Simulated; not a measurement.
# BGeH (singlet): one geometry, many settings at a displaced geometry (v1)

What do other methods and options give for BGeH (singlet) at this geometry, and how long do they take?

The runs use an electronic-structure code, Gaussian basis; the settings change from run to run.

8 further runs of the same task are left out: 1 that didn't finish, 7 set aside as unsound or not needed.

## 1. What is computed

The geometry is a PBE0/def2-TZVP stationary point (not a proven minimum) with its atoms shifted at random (size 0.040 Å). No spin-orbit coupling is included. The filled d shell of Ge may be among the frozen orbitals whatever the setting's name suggests; the logs give the count.

3 atoms, charge 0, spin multiplicity 1.

Atoms are counted from 1 here; the program's logs count them from 0.

Bond lengths: Ge1–B2 1.974 Å, B2–H3 1.233 Å. Angles: Ge1–B2–H3 176.1°.

## 2. CCSD(T) on UHF/STO-3G

in.yaml

```yaml
crystal:
  periodic: [false, false, false]
  atoms:
    - {symbol: Ge, position_ang: [-0.015433, -0.009008, 1.726129]}
    - {symbol: B, position_ang: [-0.016266, -0.025151, -0.247834]}
    - {symbol: H, position_ang: [0.031698, 0.034159, -1.478296]}
basis:
  gaussian: {orbitals: STO-3G, fitting: {mean_field: def2-universal-jkfit}}
magnetization: {spin_polarized: true, initial_magnetization: 0}
hamiltonian: {pseudopotentials: {relativity: none}}
correlation: {method: ccsd_t, electrons: outside_noble_gas}
accuracy: high
```

The run is started by

```sh
dft run in.yaml --threads 1 --pin off --events-out ev --progress --plain --max-ram 2393MiB
```

The program printed, shortened:

```text
Functional definition: HF
  name "HF"
  cite "Fock, Z. Phys. 61, 126 (1930) doi:10.1007/BF01340294"
  parent pbe
[...]
359 factors; integrals over basis functions are off by at most 1.6e-2 eV
[...]
mean field -56505.15532754 eV, -2076.5261577171 hartree, gradient 1.1e-8 eV, S^2 1.013837; 34 other end points of the search recorded, 0 dependent functions left out
determinant -56505.15532754 eV, -2076.5261577171 hartree, with singles and doubles -56507.57630985 eV, -2076.6151271761 hartree
determinant -56505.14890734 eV, -2076.5259217793 hartree, with singles and doubles -56507.57747873 eV, -2076.6151701316 hartree
determinant -56504.96491178 eV, -2076.5191600670 hartree, with singles and doubles -56507.59939319 eV, -2076.6159754730 hartree
determinant -56504.72693947 eV, -2076.5104147458 hartree, with singles and doubles -56507.19980575 eV, -2076.6012909057 hartree
determinant -56504.71528259 eV, -2076.5099863636 hartree, with singles and doubles -56507.20558139 eV, -2076.6015031566 hartree
determinant -56504.71437295 eV, -2076.5099529349 hartree, with singles and doubles -56507.23267475 eV, -2076.6024988192 hartree
determinant -56504.70904455 eV, -2076.5097571197 hartree, with singles and doubles -56507.23206846 eV, -2076.6024765384 hartree
determinant -56504.12221630 eV, -2076.4881915793 hartree, with singles and doubles -56507.25990616 eV, -2076.6034995548 hartree
[...]
determinant -56504.96491178 eV, -2076.5191600670 hartree, with singles and doubles -56507.63993370 eV, -2076.6174653094 hartree
determinant -56504.72693947 eV, -2076.5104147458 hartree, with singles and doubles -56507.24119034 eV, -2076.6028117612 hartree
determinant -56504.71528259 eV, -2076.5099863636 hartree, with singles and doubles -56507.24537651 eV, -2076.6029656002 hartree
determinant -56504.71437295 eV, -2076.5099529349 hartree, with singles and doubles -56507.24952778 eV, -2076.6031181564 hartree
determinant -56504.70904455 eV, -2076.5097571197 hartree, with singles and doubles -56507.24885147 eV, -2076.6030933025 hartree
determinant -56504.12221630 eV, -2076.4881915793 hartree, with singles and doubles -56507.26030739 eV, -2076.6035142998 hartree
determinant -56504.12145612 eV, -2076.4881636433 hartree, with singles and doubles -56507.25946482 eV, -2076.6034833358 hartree
15 core orbitals not correlated, not the lowest: weight in the atoms' cores, before any rotation towards them, 0.876 or more for the frozen orbitals, at most 0.076 for the correlated occupied ones
reference -56504.96491179 eV, -2076.5191600676 hartree; 4, 4 occupied and 5, 5 virtual orbitals, 359 factors
second order -1.94256335 eV of doubles, -0.00000000 eV of singles
cycle   1  -2.67501706 eV  change    4.9e-6 eV  update   2.1e-5
[...]
cycle  25  -2.67501753 eV  change   4.0e-10 eV  update  5.4e-10
perturbative correction -0.12076722 eV, -0.0044381136 hartree
WARN: the results are in doubt because among natural orbitals full CI differs from the method by +0.374 eV
Total energy: -56507.76069655 eV, -2076.6219032622 hartree
In doubt: among natural orbitals full CI differs from the method by +0.374 eV
```

Run time: 5.5 s. Hardware: 1 thread of Arm Neoverse V2, shared host.

From the report: ⟨S²⟩ of the determinant 1.001 (pure singlet: 0.00); correlation -2.7958 eV; T1 0.018; largest double amplitude 0.30. The determinant is far from a pure spin state, so its energy mixes those of several spin states (harmless only where they are near-degenerate, as at dissociation). Mind the lines of doubt at the end of the log.

## 3. MP2 on RHF/6-31G*

in.yaml

```yaml
crystal:
  periodic: [false, false, false]
  atoms:
    - {symbol: Ge, position_ang: [-0.015433, -0.009008, 1.726129]}
    - {symbol: B, position_ang: [-0.016266, -0.025151, -0.247834]}
    - {symbol: H, position_ang: [0.031698, 0.034159, -1.478296]}
basis:
  gaussian: {orbitals: "6-31G*"}
magnetization: {spin_polarized: false}
hamiltonian: {pseudopotentials: {relativity: none}}
correlation: {method: mp2, electrons: valence}
```

Same command.

The program printed, shortened:

```text
Functional definition: HF
  name "HF"
  cite "Fock, Z. Phys. 61, 126 (1930) doi:10.1007/BF01340294"
  parent pbe
[...]
481 factors; integrals over basis functions are off by at most 7.2e-4 eV
[...]
mean field -57149.71118686 eV, -2100.2131486516 hartree, gradient 8.3e-10 eV, S^2 0.000000; 6 other end points of the search recorded, 0 dependent functions left out; unrestricted orbitals would lower it
10 core orbitals not correlated: weight in the atoms' cores, before any rotation towards them, 1.000 or more for the frozen orbitals, at most 0.000 for the correlated occupied ones
reference -57149.71118686 eV, -2100.2131486516 hartree; 9, 9 occupied and 33, 33 virtual orbitals, 481 factors
second order -8.36946163 eV of doubles, -0.00000000 eV of singles
Total energy: -57158.08064849 eV, -2100.5207206935 hartree
```

It took 1.6 s on 1 thread of Arm Neoverse V2, shared host.

## 4. BCCD on RHF/aug-cc-pVDZ

in.yaml: that of step 3 with these lines changed.

```diff
@@ -7,5 +7,6 @@
 basis:
-  gaussian: {orbitals: "6-31G*"}
+  gaussian: {orbitals: aug-cc-pVDZ}
 magnetization: {spin_polarized: false}
 hamiltonian: {pseudopotentials: {relativity: none}}
-correlation: {method: mp2, electrons: valence}
+correlation: {method: bccd, electrons: outside_noble_gas}
+output: {forces: true}
```

Launched as before.

The program printed, shortened:

```text
Functional definition: HF
  name "HF"
  cite "Fock, Z. Phys. 61, 126 (1930) doi:10.1007/BF01340294"
  parent pbe
[...]
725 factors; integrals over basis functions are off by at most 8.4e-4 eV
[...]
mean field -57156.83197598 eV, -2100.4748328251 hartree, gradient 2.9e-10 eV, S^2 0.000000; 11 other end points of the search recorded, 0 dependent functions left out; unrestricted orbitals would lower it
determinant -57156.83197598 eV, -2100.4748328251 hartree, with singles and doubles -57161.67676344 eV, -2100.6528754804 hartree
determinant -57156.83179804 eV, -2100.4748262858 hartree, with singles and doubles -57161.67166034 eV, -2100.6526879449 hartree
determinant -57145.19359307 eV, -2100.0471301420 hartree, with singles and doubles -57150.08658688 eV, -2100.2269443478 hartree
[...]
determinant -57156.83179804 eV, -2100.4748262858 hartree, with singles and doubles -57161.65945680 eV, -2100.6522394729 hartree
15 core orbitals not correlated: weight in the atoms' cores, before any rotation towards them, 1.000 or more for the frozen orbitals, at most 0.000 for the correlated occupied ones
reference -57156.83197598 eV, -2100.4748328251 hartree; 4, 4 occupied and 49, 49 virtual orbitals, 725 factors
second order -3.87853541 eV of doubles, -0.00000000 eV of singles
cycle   1  -4.82086549 eV  change    6.6e-3 eV  update   9.6e-3
[...]
cycle   9  -4.81870888 eV  change  -2.1e-10 eV  update  6.1e-10
[...]
Total energy: -57161.65068486 eV, -2100.6519171102 hartree
Atom 0 at    -0.015433    -0.009008     1.726129 Å, force    -0.019278    -0.024503     0.406867 eV/Å
Atom 1 at    -0.016266    -0.025151    -0.247834 Å, force     0.080700     0.106517    -1.182125 eV/Å
Atom 2 at     0.031698     0.034159    -1.478296 Å, force    -0.061422    -0.082015     0.775258 eV/Å
Dipole moment:     0.009892     0.013578    -0.076007 e Å
```

Run time: 12 s. Hardware: 1 thread of Arm Neoverse V2, shared host.

From the report: correlation -4.8187 eV; largest double amplitude 0.11.

## 5. CCSDTQ on RHF/STO-3G

in.yaml

```yaml
crystal:
  periodic: [false, false, false]
  atoms:
    - {symbol: Ge, position_ang: [-0.015433, -0.009008, 1.726129]}
    - {symbol: B, position_ang: [-0.016266, -0.025151, -0.247834]}
    - {symbol: H, position_ang: [0.031698, 0.034159, -1.478296]}
basis:
  gaussian: {orbitals: STO-3G}
magnetization: {spin_polarized: false}
correlation: {method: ccsdtq, electrons: valence}
scf: {lower_state_search: off}
output: {forces: true}
```

The command is unchanged.

The program printed, shortened:

```text
Functional definition: HF
  name "HF"
  cite "Fock, Z. Phys. 61, 126 (1930) doi:10.1007/BF01340294"
  parent pbe
[...]
306 factors; integrals over basis functions are off by at most 5.2e-8 eV
[...]
mean field -56504.10486514 eV, -2076.4875539360 hartree, gradient 1.2e-11 eV, S^2 0.000000; 1 other end points of the search recorded, 0 dependent functions left out; unrestricted orbitals would lower it
10 core orbitals not correlated: weight in the atoms' cores, before any rotation towards them, 1.000 or more for the frozen orbitals, at most 0.000 for the correlated occupied ones
reference -56504.10486514 eV, -2076.4875539360 hartree; 9, 9 occupied and 5, 5 virtual orbitals, 306 factors
second order -2.34861693 eV of doubles, -0.00000000 eV of singles
cycle   1  -2.81022510 eV  change   -4.6e-1 eV  update   9.2e-2
[...]
cycle 139  -3.31650333 eV  change   2.4e-11 eV  update   1.5e-9
WARN: these amplitudes may be one of several solutions (largest doubles amplitude 0.93, level shift 0.00 eV)
[...]
Total energy: -56507.42136846 eV, -2076.6094331852 hartree
Atom 0 at    -0.015433    -0.009008     1.726129 Å, force    -0.016030    -0.044788    -2.884985 eV/Å
Atom 1 at    -0.016266    -0.025151    -0.247834 Å, force     0.093453     0.145142     1.508415 eV/Å
Atom 2 at     0.031698     0.034159    -1.478296 Å, force    -0.077422    -0.100354     1.376570 eV/Å
Dipole moment:    -0.004199    -0.006401    -0.051984 e Å
Checks for a lower state left out: starts, cluster_reference, orbital_swaps, neighbouring_geometries, increment
```

Wall time 97 s (1 thread of Arm Neoverse V2, shared host).

From the report: correlation -3.3165 eV; T1 0.010; largest double amplitude 0.93. The report flags that the cluster equations may have other roots.

## 6. The runs in one table

 † marks a result that the program doubts.

```
                  level         correlated  functions  energy (eV)   time
CCSD(T) on UHF/STO-3G †  outside noble gas         24  -56507.7607  5.5 s
      MP2 on RHF/6-31G*            valence         52  -57158.0806  1.6 s
BCCD on RHF/aug-cc-pVDZ  outside noble gas         68  -57161.6507   12 s
 CCSDTQ on RHF/STO-3G †            valence         24  -56507.4214   97 s
```

## 7. Summary of results

| quantity | value |
| --- | --- |
| runs | 4 |
| quickest | MP2 on RHF/6-31G*, 1.6 s |
| slowest | CCSDTQ on RHF/STO-3G †, 97 s |

Total energies in different bases, with other cores or another treatment of relativity can't be set against each other. CCSDTQ on RHF/STO-3G † took 61 times as long as MP2 on RHF/6-31G*; the jobs differ in more than the method.
